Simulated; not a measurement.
# ZrPbO3: the cost of one run

Program: an electronic-structure code. Level of theory: DFT PBEsol, scalar-relativistic, plane waves, PAW. These are calculated values, not measurements.

3 further runs of the same task are left out: 1 that didn't finish, 2 set aside as unsound or not needed. Runs told in other sessions of the task aren't counted.

### 1 The starting structure

The structure is orthorhombic, space group Amm2 (No. 38). The conventional cell has a = 4.116 Å, b = 5.861 Å, c = 5.995 Å, α = 90.00°, β = 90.00°, γ = 90.00°. Around Zr (site symmetry mm2) lie 6 O at 2.01 to 2.20 Å. Pb (site symmetry mm2) is surrounded by 5 O at 2.35 to 2.64 Å. Around O (site symmetry m) lie 2 Zr at 2.01 to 2.20 Å and 2 Pb at 2.64 Å. O (site symmetry mm2) is surrounded by 2 Zr at 2.08 Å and 1 Pb at 2.35 Å.

Structure file:

```cif
data_structure
_symmetry_space_group_name_H-M 'P 1'
_symmetry_Int_Tables_number 1
_cell_length_a 4.1160
_cell_length_b 4.1919
_cell_length_c 4.1919
_cell_angle_alpha 88.706
_cell_angle_beta 90.000
_cell_angle_gamma 90.000
_cell_volume 72.31
loop_
_atom_site_label
_atom_site_type_symbol
_atom_site_fract_x
_atom_site_fract_y
_atom_site_fract_z
_atom_site_occupancy
Zr1 Zr 0.50000 0.49226 0.49226 1
Pb1 Pb 0.00000 0.04978 0.04978 1
O1 O 0.50000 0.43817 0.97068 1
O2 O 0.50000 0.97068 0.43817 1
O3 O 0.00000 0.44211 0.44211 1
```

It is the result of an earlier relaxation at this level (volume 14.46 Å³/atom; gap on the mesh: 2.59 eV).

### 2 The reference: the undisturbed cell on the scan's mesh

File input.yaml:

```yaml
crystal:
  lattice:
    - [4.1159824982, 0.0, 0.0]
    - [0.0, 2.9304712403, 2.9974380179]
    - [0.0, -2.9304712403, 2.9974380179]
  atoms:
    - { symbol: Zr, position: [0.5, 0.4922640289, 0.4922640289] }
    - { symbol: Pb, position: [0.0, 0.0497833005, 0.0497833005] }
    - { symbol: O, position: [0.5, 0.4381660504, 0.9706773141] }
    - { symbol: O, position: [0.5, 0.9706773141, 0.4381660504] }
    - { symbol: O, position: [0.0, 0.442109306, 0.442109306] }
basis:
  ecutwfc: 420
kpoints:
  mp_grid: { grid: [6, 6, 6] }
hamiltonian:
  xc: pbesol
scf:
  occupations: { method: gaussian, width: 0.05 }
output:
  forces: true
  stress: true
  eigenvalues: true
```

Launch:

```sh
$ dft run input.yaml --threads 1 --pin off --max-ram 2560MiB --backend cpu --events-out ev --progress --plain --runs-dir out
```

**Question.** How long does this run take on 1 thread of Arm Neoverse V2, shared host, and how much memory does it need?

About 8 s, with a peak of 0.36 GiB.
